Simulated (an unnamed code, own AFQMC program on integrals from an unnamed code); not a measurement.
# GeH₃ (doublet): AFQMC on the coupled-cluster ladder at distance Ge1–H3 = 2.521 Å, 6-31G

How near does AFQMC come to the top of the ladder for GeH₃ (doublet)?

Program: unnamed code, Gaussian basis, and an in-house AFQMC program on its integrals; all values are calculated. Level of theory: 6-31G, frozen cores. These are calculated values, not measurements.

To be run: Full CI; PBE (unrestricted); r2SCAN (unrestricted); PBE0 (unrestricted); B3LYP (unrestricted); CCSD(T) on UHF; wB97M-V (unrestricted); B2PLYP (unrestricted); Full CI; Full CI (quartet); CCSDT(Q) on UHF; CCSDTQ on UHF; Phaseless AFQMC, CISD trial on UHF; CCSD(T) on ROHF; Full CI; CCSDT(Q) on ROHF; CCSDTQ on ROHF; Phaseless AFQMC, CISD trial on ROHF; Phaseless AFQMC, first-order trial on ROHF.

4 further runs of the same task are left out: 4 that didn't finish.

**1. What is computed**

The geometry derives from a PBE0/def2-TZVP stationary point (not a proven minimum). One bond is set to the value named and the two fragments are kept rigid. No spin-orbit coupling is included. The filled d shell of Ge may be among the frozen orbitals whatever the setting's name suggests; the logs give the count.

4 atoms, charge 0, spin multiplicity 2.

Atoms are counted from 1 here; the program's logs count them from 0.

Bond lengths: Ge1–H2 1.539 Å, Ge1–H4 1.539 Å. Angles: H2–Ge1–H4 111.2°.

**2. Full CI**

Input file in.yaml:

```yaml
crystal:
  periodic: [false, false, false]
  atoms:
    - {symbol: Ge, position_ang: [0.006394, -0.010722, -0.022700]}
    - {symbol: H, position_ang: [1.471367, 0.006170, 0.448603]}
    - {symbol: H, position_ang: [-1.219400, 2.055034, 0.742493]}
    - {symbol: H, position_ang: [-0.712789, -1.288498, 0.444867]}
basis:
  gaussian: {orbitals: 6-31G}
magnetization: {spin_polarized: false, initial_magnetization: 1}
correlation: {method: fci, electrons: outside_noble_gas}
```

Run with:

```
> dft run in.yaml --threads 1 --pin off --events-out ev --progress --plain --max-ram 16896MiB --backend cuda --devices 0, --max-vram 18GiB
```

What it wrote:

```text
Functional definition: HF
  name "HF"
  cite "Fock, Z. Phys. 61, 126 (1930) doi:10.1007/BF01340294"
  parent pbe
  exchange = exact_x
  correlation = 0
590 factors; integrals over basis functions are off by at most 7.6e-8 eV
mean field evaluation 1: about -56506.9151 eV, gradient 7.8e0 eV
mean field evaluation 2: about -56506.9327 eV, gradient 7.8e0 eV
mean field evaluation 4: about -56507.3970 eV, gradient 1.5e0 eV
mean field evaluation 8: about -56507.4287 eV, gradient 2.6e-1 eV
mean field evaluation 16: about -56507.4329 eV, gradient 2.6e-6 eV
mean field -56507.43289439 eV, -2076.6098567550 hartree, gradient 2.6e-6 eV, S^2 0.750000; 0 other end points of the search recorded, 0 dependent functions left out
mean field evaluation 32: about -56507.9925 eV, gradient 2.7e-4 eV
14 core orbitals not correlated: weight in the atoms' cores, before any rotation towards them, 0.998 or more for the frozen orbitals, at most 0.001 for the correlated occupied ones
reference -56507.43289439 eV, -2076.6098567550 hartree; 4, 3 occupied and 17, 18 virtual orbitals, 590 factors
state -56510.11105247 eV, -2076.7082772494 hartree
Total energy: -56510.11105247 eV, -2076.7082772494 hartree
```

Wall time 11 s (1 × NVIDIA H100 80GB HBM3 with 1 thread of AMD EPYC 7R13 (Zen 3), shared host); peak host memory 1.5 GiB.

From the report: 3,978,900 determinants, symmetry A'.

**3. PBE (unrestricted)**

Edit in.yaml of step 2 so:

```diff
@@ -9,3 +9,4 @@
   gaussian: {orbitals: 6-31G}
-magnetization: {spin_polarized: false, initial_magnetization: 1}
-correlation: {method: fci, electrons: outside_noble_gas}
+magnetization: {spin_polarized: true, initial_magnetization: 1}
+hamiltonian: {xc: {name: PBE}}
+output: {orbitals: {seedname: orbitals}}
```

Run with:

```
> dft run in.yaml --threads 1 --pin off --events-out ev --progress --plain --max-ram 5632MiB --backend cpu
```

What it wrote:

```text
Functional definition: PBE
  name "PBE"
  cite "Perdew, Burke & Ernzerhof, Phys. Rev. Lett. 77, 3865 (1996) doi:10.1103/PhysRevLett.77.3865"
  parent pbe
  parameter kappa = 0.804
  parameter beta = 0.06672455060314922
  exchange = pbe_x(kappa = kappa, mu = beta*pi^2/3)
  correlation = pbe_c(beta = beta)
349 factors; integrals over basis functions are off by at most 5.2e-4 eV
mean field evaluation 1: about -56544.2644 eV, gradient 8.6e0 eV
mean field evaluation 2: about -56544.2844 eV, gradient 9.0e0 eV
mean field evaluation 4: about -56544.5824 eV, gradient 1.4e0 eV
mean field evaluation 8: about -56544.6087 eV, gradient 2.3e-2 eV
mean field evaluation 16: about -56544.6088 eV, gradient 4.3e-5 eV
mean field -56544.60877281 eV, -2077.9760450884 hartree, gradient 4.3e-5 eV, S^2 0.764150; 2 other end points of the search recorded, 0 dependent functions left out
reference -56544.60880766 eV, -2077.9760463690 hartree; 18, 17 occupied and 17, 18 virtual orbitals, 349 factors
Total energy: -56544.60880766 eV, -2077.9760463690 hartree
```

Run time: 0.69 s. Hardware: 1 thread of AMD EPYC 7R13 (Zen 3), shared host; peak memory 1.5 GiB.

From the report: ⟨S²⟩ of the determinant 0.764 (pure doublet: 0.75).

**4. r2SCAN (unrestricted)**

Edit in.yaml of step 3 so:

```diff
@@ -10,3 +10,2 @@
 magnetization: {spin_polarized: true, initial_magnetization: 1}
-hamiltonian: {xc: {name: PBE}}
-output: {orbitals: {seedname: orbitals}}
+hamiltonian: {xc: {name: r2SCAN}}
```

Launched as before.

What it wrote:

```text
Functional definition: r2SCAN
  name "r2SCAN"
  cite "Furness, Kaplan, Ning, Perdew & Sun, J. Phys. Chem. Lett. 11, 8208 (2020) doi:10.1021/acs.jpclett.0c02405"
  cite "Furness, Kaplan, Ning, Perdew & Sun, J. Phys. Chem. Lett. 11, 9248 (2020) doi:10.1021/acs.jpclett.0c03077"
  parent r2scan
  parameter k0 = 0.174
  parameter k1 = 0.065
  parameter a1 = 4.9479
  exchange = r2scan_x(k0 = k0, k1 = k1, a1 = a1)
  correlation = r2scan_c
349 factors; integrals over basis functions are off by at most 5.2e-4 eV
mean field evaluation 1: about -56552.5474 eV, gradient 6.4e0 eV
mean field evaluation 2: about -56552.6168 eV, gradient 6.3e0 eV
mean field evaluation 4: about -56552.7655 eV, gradient 1.0e0 eV
mean field evaluation 8: about -56552.7950 eV, gradient 1.7e-1 eV
mean field evaluation 16: about -56552.8002 eV, gradient 2.5e-4 eV
mean field -56552.80022432 eV, -2078.2770753788 hartree, gradient 6.2e-5 eV, S^2 0.861681; 2 other end points of the search recorded, 0 dependent functions left out
reference -56552.80023708 eV, -2078.2770758478 hartree; 18, 17 occupied and 17, 18 virtual orbitals, 349 factors
Total energy: -56552.80023708 eV, -2078.2770758478 hartree
```

Wall time 1.6 s (1 thread of AMD EPYC 7R13 (Zen 3), shared host); peak memory 1.5 GiB.

From the report: ⟨S²⟩ of the determinant 0.862 (pure doublet: 0.75).

**5. PBE0 (unrestricted)**

Edit in.yaml of step 4 so:

```diff
@@ -10,2 +10,3 @@
 magnetization: {spin_polarized: true, initial_magnetization: 1}
-hamiltonian: {xc: {name: r2SCAN}}
+hamiltonian: {xc: {name: PBE0}}
+output: {orbitals: {seedname: orbitals}}
```

The command is unchanged.

What it wrote:

```text
Functional definition: PBE0
  name "PBE0"
  cite "Adamo & Barone, J. Chem. Phys. 110, 6158 (1999) doi:10.1063/1.478522"
  cite "Perdew, Burke & Ernzerhof, Phys. Rev. Lett. 77, 3865 (1996) doi:10.1103/PhysRevLett.77.3865"
  parent pbe
  parameter a = 0.25
  parameter kappa = 0.804
  parameter beta = 0.06672455060314922
  exchange = (1 - a)*pbe_x(kappa = kappa, mu = beta*pi^2/3) + a*exact_x
  correlation = pbe_c(beta = beta)
349 factors; integrals over basis functions are off by at most 5.2e-4 eV
mean field evaluation 1: about -56545.9281 eV, gradient 5.7e0 eV
mean field evaluation 2: about -56546.0150 eV, gradient 5.2e0 eV
mean field evaluation 4: about -56546.1310 eV, gradient 5.0e-1 eV
mean field evaluation 8: about -56546.1513 eV, gradient 1.4e-1 eV
mean field evaluation 16: about -56546.1551 eV, gradient 2.1e-4 eV
mean field -56546.15511712 eV, -2078.0328721935 hartree, gradient 3.7e-5 eV, S^2 0.841361; 2 other end points of the search recorded, 0 dependent functions left out
reference -56546.15514295 eV, -2078.0328731429 hartree; 18, 17 occupied and 17, 18 virtual orbitals, 349 factors
Total energy: -56546.15514295 eV, -2078.0328731429 hartree
```

Wall time 0.88 s (1 thread of AMD EPYC 7R13 (Zen 3), shared host); peak memory 1.5 GiB.

From the report: ⟨S²⟩ of the determinant 0.841 (pure doublet: 0.75).

**6. B3LYP (unrestricted)**

Edit in.yaml of step 5 so:

```diff
@@ -10,3 +10,2 @@
 magnetization: {spin_polarized: true, initial_magnetization: 1}
-hamiltonian: {xc: {name: PBE0}}
-output: {orbitals: {seedname: orbitals}}
+hamiltonian: {xc: {name: B3LYP}}
```

Launched as before.

What it wrote, cut to the lines that bear on the results:

```text
Functional definition: B3LYP
  name "B3LYP"
  cite "Stephens, Devlin, Chabalowski & Frisch, J. Phys. Chem. 98, 11623 (1994) doi:10.1021/j100096a001"
  cite "Becke, Phys. Rev. A 38, 3098 (1988) doi:10.1103/PhysRevA.38.3098"
  cite "Lee, Yang & Parr, Phys. Rev. B 37, 785 (1988) doi:10.1103/PhysRevB.37.785"
  cite "Vosko, Wilk & Nusair, Can. J. Phys. 58, 1200 (1980) doi:10.1139/p80-159"
[...]
349 factors; integrals over basis functions are off by at most 5.2e-4 eV
[...]
mean field -56554.90614506 eV, -2078.3544665386 hartree, gradient 1.3e-5 eV, S^2 0.823340; 2 other end points of the search recorded, 0 dependent functions left out
reference -56554.90634658 eV, -2078.3544739445 hartree; 18, 17 occupied and 17, 18 virtual orbitals, 349 factors
Total energy: -56554.90634658 eV, -2078.3544739445 hartree
```

Run time: 0.85 s. Hardware: 1 thread of AMD EPYC 7R13 (Zen 3), shared host; peak memory 1.5 GiB.

From the report: ⟨S²⟩ of the determinant 0.823 (pure doublet: 0.75).

**7. CCSD(T) on UHF**

Edit in.yaml of step 6 so:

```diff
@@ -10,2 +10,2 @@
 magnetization: {spin_polarized: true, initial_magnetization: 1}
-hamiltonian: {xc: {name: B3LYP}}
+correlation: {method: ccsd_t, electrons: outside_noble_gas, hamiltonian_folder: ham}
```

Run with:

```
> dft run in.yaml --threads 1 --pin off --events-out ev --progress --plain --max-ram 16896MiB --backend cuda --devices 0, --max-vram 18GiB
```

What it wrote, cut to the lines that bear on the results:

```text
Functional definition: HF
  name "HF"
  cite "Fock, Z. Phys. 61, 126 (1930) doi:10.1007/BF01340294"
  parent pbe
[...]
349 factors; integrals over basis functions are off by at most 5.2e-4 eV
[...]
mean field -56507.99219661 eV, -2076.6304107328 hartree, gradient 7.2e-6 eV, S^2 1.125449; 6 other end points of the search recorded, 0 dependent functions left out
determinant -56507.99219661 eV, -2076.6304107328 hartree, with singles and doubles -56509.95739325 eV, -2076.7026303770 hartree
determinant -56507.87705748 eV, -2076.6261794477 hartree, with singles and doubles -56509.89755087 eV, -2076.7004312103 hartree
determinant -56506.49348281 eV, -2076.5753340165 hartree, with singles and doubles -56508.11438874 eV, -2076.6349012106 hartree
determinant -56506.38375267 eV, -2076.5713015082 hartree, with singles and doubles -56507.99921812 eV, -2076.6306687685 hartree
determinant -56507.99219661 eV, -2076.6304107328 hartree, with singles and doubles -56510.01599758 eV, -2076.7047840464 hartree
determinant -56507.87705748 eV, -2076.6261794477 hartree, with singles and doubles -56509.99181792 eV, -2076.7038954603 hartree
determinant -56507.43905906 eV, -2076.6100833027 hartree, with singles and doubles -56510.01358467 eV, -2076.7046953735 hartree
14 core orbitals not correlated: weight in the atoms' cores, before any rotation towards them, 0.998 or more for the frozen orbitals, at most 0.001 for the correlated occupied ones
reference -56507.99219661 eV, -2076.6304107328 hartree; 4, 3 occupied and 17, 18 virtual orbitals, 349 factors
second order -1.15757848 eV of doubles, -0.00000000 eV of singles
cycle   1  -2.02380293 eV  change   -2.0e-6 eV  update   4.0e-6
[...]
cycle   3  -2.02380935 eV  change   -1.7e-6 eV  update   1.2e-6
perturbative correction -0.05513664 eV, -0.0020262342 hartree
Total energy: -56510.07114261 eV, -2076.7068105888 hartree
```

Run time: 5.5 s. Hardware: 1 × NVIDIA H100 80GB HBM3 with 1 thread of AMD EPYC 7R13 (Zen 3), shared host; peak host memory 1.5 GiB.

From the report: ⟨S²⟩ of the determinant 1.125 (pure doublet: 0.75); correlation -2.0789 eV; T1 0.093; largest double amplitude 0.31.

This run also writes the integrals to the folder ham.

**8. wB97M-V (unrestricted)**

Edit in.yaml of step 7 so:

```diff
@@ -10,2 +10,3 @@
 magnetization: {spin_polarized: true, initial_magnetization: 1}
-correlation: {method: ccsd_t, electrons: outside_noble_gas, hamiltonian_folder: ham}
+hamiltonian: {xc: {name: wB97M-V}}
+output: {orbitals: {seedname: orbitals}}
```

Run with:

```
> dft run in.yaml --threads 1 --pin off --events-out ev --progress --plain --max-ram 5632MiB --backend cpu
```

What it wrote, cut to the lines that bear on the results:

```text
Functional definition: wB97M-V
  name "wB97M-V"
  cite "Mardirossian & Head-Gordon, J. Chem. Phys. 144, 214110 (2016) doi:10.1063/1.4952647"
  cite "Becke, J. Chem. Phys. 107, 8554 (1997) doi:10.1063/1.475007"
  cite "Vydrov & Van Voorhis, J. Chem. Phys. 133, 244103 (2010) doi:10.1063/1.3521275"
  # Of w^i u^j: cxij and so on, Table III.
[...]
  gx(w, u) = 1 - cx + cx01*u + cx10*w
  gss(w, u) = css00 + css04*u^4 + css10*w + css20*w^2 + css43*w^4*u^3
  gos(w, u) = cos00 + cos10*w + (cos20 + cos21*u)*w^2 + (cos60 + cos61*u)*w^6
[...]
      + integral(e_c_pw_mod_opposite_spin*gos(b97_w_opposite, b97_u_opposite)) + vv10(b, c)
349 factors; integrals over basis functions are off by at most 5.2e-4 eV
104 factors; integrals over basis functions are off by at most 1.2e-5 eV
[...]
mean field -56549.74268129 eV, -2078.1647127450 hartree, gradient 5.3e-5 eV, S^2 0.864363; 2 other end points of the search recorded, 0 dependent functions left out
reference -56549.74271961 eV, -2078.1647141532 hartree; 18, 17 occupied and 17, 18 virtual orbitals, 349 factors
Total energy: -56549.74271961 eV, -2078.1647141532 hartree
```

It took 3.3 s on 1 thread of AMD EPYC 7R13 (Zen 3), shared host; peak memory 1.5 GiB.

From the report: ⟨S²⟩ of the determinant 0.864 (pure doublet: 0.75).

**9. B2PLYP (unrestricted)**

Edit in.yaml of step 8 so:

```diff
@@ -10,3 +10,3 @@
 magnetization: {spin_polarized: true, initial_magnetization: 1}
-hamiltonian: {xc: {name: wB97M-V}}
-output: {orbitals: {seedname: orbitals}}
+hamiltonian: {xc: {name: B2PLYP}}
+correlation: {electrons: outside_noble_gas}
```

Launched as before.

What it wrote, cut to the lines that bear on the results:

```text
Functional definition: B2PLYP
  name "B2PLYP"
  cite "Grimme, J. Chem. Phys. 124, 034108 (2006) doi:10.1063/1.2148954"
  cite "Becke, Phys. Rev. A 38, 3098 (1988) doi:10.1103/PhysRevA.38.3098"
  cite "Lee, Yang & Parr, Phys. Rev. B 37, 785 (1988) doi:10.1103/PhysRevB.37.785"
[...]
349 factors; integrals over basis functions are off by at most 5.2e-4 eV
[...]
mean field -56541.07088968 eV, -2077.8460302814 hartree, gradient 1.7e-6 eV, S^2 0.956966; 0 other end points of the search recorded, 0 dependent functions left out
14 core orbitals not correlated: weight in the atoms' cores, before any rotation towards them, 0.997 or more for the frozen orbitals, at most 0.001 for the correlated occupied ones
reference -56541.07101722 eV, -2077.8460349684 hartree; 4, 3 occupied and 17, 18 virtual orbitals, 349 factors
second order -1.68900177 eV of doubles, -0.00000000 eV of singles
Total energy: -56541.52704770 eV, -2077.8627937794 hartree
```

It took 0.87 s on 1 thread of AMD EPYC 7R13 (Zen 3), shared host; peak memory 1.5 GiB.

From the report: ⟨S²⟩ of the determinant 0.957 (pure doublet: 0.75).

**10. Full CI**

Input file in.yaml:

```yaml
hamiltonian:
  integrals:
    folder: ../ham
correlation: {method: fci}
```

Run with:

```
> dft run in.yaml --threads 1 --pin off --events-out ev --progress --plain --max-ram 16896MiB --backend cuda --devices 0, --max-vram 18GiB
```

What it wrote:

```text
Functional definition: HF
  name "HF"
  cite "Fock, Z. Phys. 61, 126 (1930) doi:10.1007/BF01340294"
  parent pbe
  exchange = exact_x
  correlation = 0
reference -56507.99219661 eV, -2076.6304107328 hartree; 4, 3 occupied and 17, 18 virtual orbitals, 349 factors
state -56510.11080684 eV, -2076.7082682226 hartree
Total energy: -56510.11080684 eV, -2076.7082682226 hartree
```

Run time: 3.4 s. Hardware: 1 × NVIDIA H100 80GB HBM3 with 1 thread of AMD EPYC 7R13 (Zen 3), shared host; peak host memory 1.5 GiB.

From the report: 7,960,050 determinants.

**11. Full CI (quartet)**

Input file in.yaml:

```yaml
crystal:
  periodic: [false, false, false]
  atoms:
    - {symbol: Ge, position_ang: [0.006394, -0.010722, -0.022700]}
    - {symbol: H, position_ang: [1.471367, 0.006170, 0.448603]}
    - {symbol: H, position_ang: [-1.219400, 2.055034, 0.742493]}
    - {symbol: H, position_ang: [-0.712789, -1.288498, 0.444867]}
basis:
  gaussian: {orbitals: 6-31G}
magnetization: {spin_polarized: false, initial_magnetization: 3}
correlation: {method: fci, electrons: outside_noble_gas}
```

The command is unchanged.

What it wrote:

```text
Functional definition: HF
  name "HF"
  cite "Fock, Z. Phys. 61, 126 (1930) doi:10.1007/BF01340294"
  parent pbe
  exchange = exact_x
  correlation = 0
590 factors; integrals over basis functions are off by at most 7.6e-8 eV
mean field evaluation 1: about -56505.8340 eV, gradient 8.3e0 eV
mean field evaluation 2: about -56505.8669 eV, gradient 8.3e0 eV
mean field evaluation 4: about -56506.6660 eV, gradient 1.5e0 eV
mean field evaluation 8: about -56506.6736 eV, gradient 8.9e-4 eV
mean field -56506.67359631 eV, -2076.5819530653 hartree, gradient 8.0e-6 eV, S^2 3.750000; 0 other end points of the search recorded, 0 dependent functions left out
mean field evaluation 16: about -56506.6921 eV, gradient 5.8e-1 eV
14 core orbitals not correlated: weight in the atoms' cores, before any rotation towards them, 0.998 or more for the frozen orbitals, at most 0.001 for the correlated occupied ones
reference -56506.67359631 eV, -2076.5819530653 hartree; 5, 2 occupied and 16, 19 virtual orbitals, 590 factors
state -56508.14116627 eV, -2076.6358852668 hartree
Total energy: -56508.14116627 eV, -2076.6358852668 hartree
```

Run time: 3.6 s. Hardware: 1 × NVIDIA H100 80GB HBM3 with 1 thread of AMD EPYC 7R13 (Zen 3), shared host; peak host memory 1.5 GiB.

From the report: 2,133,000 determinants, symmetry A'.

**12. CCSDT(Q) on UHF**

Edit in.yaml of step 11 so:

```diff
@@ -9,3 +9,3 @@
   gaussian: {orbitals: 6-31G}
-magnetization: {spin_polarized: false, initial_magnetization: 3}
-correlation: {method: fci, electrons: outside_noble_gas}
+magnetization: {spin_polarized: true, initial_magnetization: 1}
+correlation: {method: ccsdt_q, electrons: outside_noble_gas}
```

Launched as before.

What it wrote, cut to the lines that bear on the results:

```text
Functional definition: HF
  name "HF"
  cite "Fock, Z. Phys. 61, 126 (1930) doi:10.1007/BF01340294"
  parent pbe
[...]
590 factors; integrals over basis functions are off by at most 7.6e-8 eV
[...]
mean field -56507.99246143 eV, -2076.6304204647 hartree, gradient 6.7e-6 eV, S^2 1.125458; 6 other end points of the search recorded, 0 dependent functions left out
determinant -56507.99246143 eV, -2076.6304204647 hartree, with singles and doubles -56509.95769124 eV, -2076.7026413280 hartree
determinant -56507.87732235 eV, -2076.6261891816 hartree, with singles and doubles -56509.89783129 eV, -2076.7004415152 hartree
determinant -56506.49375661 eV, -2076.5753440781 hartree, with singles and doubles -56508.11482746 eV, -2076.6349173334 hartree
determinant -56506.38404499 eV, -2076.5713122507 hartree, with singles and doubles -56507.99953053 eV, -2076.6306802492 hartree
determinant -56507.99246143 eV, -2076.6304204647 hartree, with singles and doubles -56510.01627978 eV, -2076.7047944171 hartree
determinant -56507.87732235 eV, -2076.6261891816 hartree, with singles and doubles -56509.99208901 eV, -2076.7039054226 hartree
determinant -56507.43930649 eV, -2076.6100923955 hartree, with singles and doubles -56510.01386760 eV, -2076.7047057710 hartree
14 core orbitals not correlated: weight in the atoms' cores, before any rotation towards them, 0.998 or more for the frozen orbitals, at most 0.001 for the correlated occupied ones
reference -56507.99246143 eV, -2076.6304204647 hartree; 4, 3 occupied and 17, 18 virtual orbitals, 590 factors
second order -1.15762194 eV of doubles, -0.00000000 eV of singles
cycle   1  -1.47938507 eV  change   -3.2e-1 eV  update   6.1e-2
[...]
cycle  23  -2.11434970 eV  change    3.7e-8 eV  update   9.4e-8
perturbative correction -0.00303310 eV, -0.0001114644 hartree
Total energy: -56510.10984424 eV, -2076.7082328475 hartree
```

Wall time 10 s (1 × NVIDIA H100 80GB HBM3 with 1 thread of AMD EPYC 7R13 (Zen 3), shared host); peak host memory 1.5 GiB.

From the report: ⟨S²⟩ of the determinant 1.125 (pure doublet: 0.75); correlation -2.1174 eV; T1 0.103; largest double amplitude 0.34.

(Part 1 of 2 ends here.)
